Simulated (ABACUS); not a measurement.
**SiGe: equation of state with PBE**

SiGe:

```
Ge Si
1.0
     3.90445    0.00000    0.00000
    -1.95223    3.38135    0.00000
     0.00000    0.00000    6.45078
Ge Si
2 2
Direct
  0.33333 0.66667 0.00039
  0.66667 0.33333 0.50039
  0.33333 0.66667 0.37461
  0.66667 0.33333 0.87461
```

The cell comes from a database or a generator and needn't be the stable form of this composition.

```json
{
 "Program": "ABACUS 3.10.1",
 "Task": "equation of state",
 "Functional": "PBE",
 "Potentials or basis": "PseudoDojo NC SR 0.4.1 PBE standard",
 "Cutoff": "1075 eV",
 "Density cutoff": "4299 eV",
 "Basis": "plane waves",
 "k mesh": "8 × 8 × 4",
 "Occupations": "fermi-dirac, width 0.05 eV",
 "Spin": "no spin polarisation",
 "Radial cutoff of the potentials (pseudo_rcut)": "10 bohr",
 "SCF threshold on the density": "1e-08",
 "Max SCF steps": "100",
 "Eigensolver": "dav",
 "Mixing": "broyden",
 "Mixing share": "0.7",
 "Symmetry key": "1",
 "Bands": "22"
}
```

```json
{"Equilibrium volume": "21.93 Å³/atom", "Bulk modulus at fixed shape and positions": "74 GPa", "Pressure derivative of the bulk modulus": "4.5"}
```

Energy against volume, from the lowest point:
```csv
volume (Å³/atom),energy (meV/atom)
20.014,45.42
20.440,26.27
20.866,12.69
21.291,4.12
21.717,0.04
22.143,0.00
22.569,3.58
```

All runs of the series together: 110 s on 4 threads of Intel(R) Xeon(R) 6975P-C (Granite Rapids), with other jobs on the host.

Caveat: the cell was scaled at fixed shape and fractional positions, which overstates the stiffness of a crystal with free parameters, most of all of layers and chains.
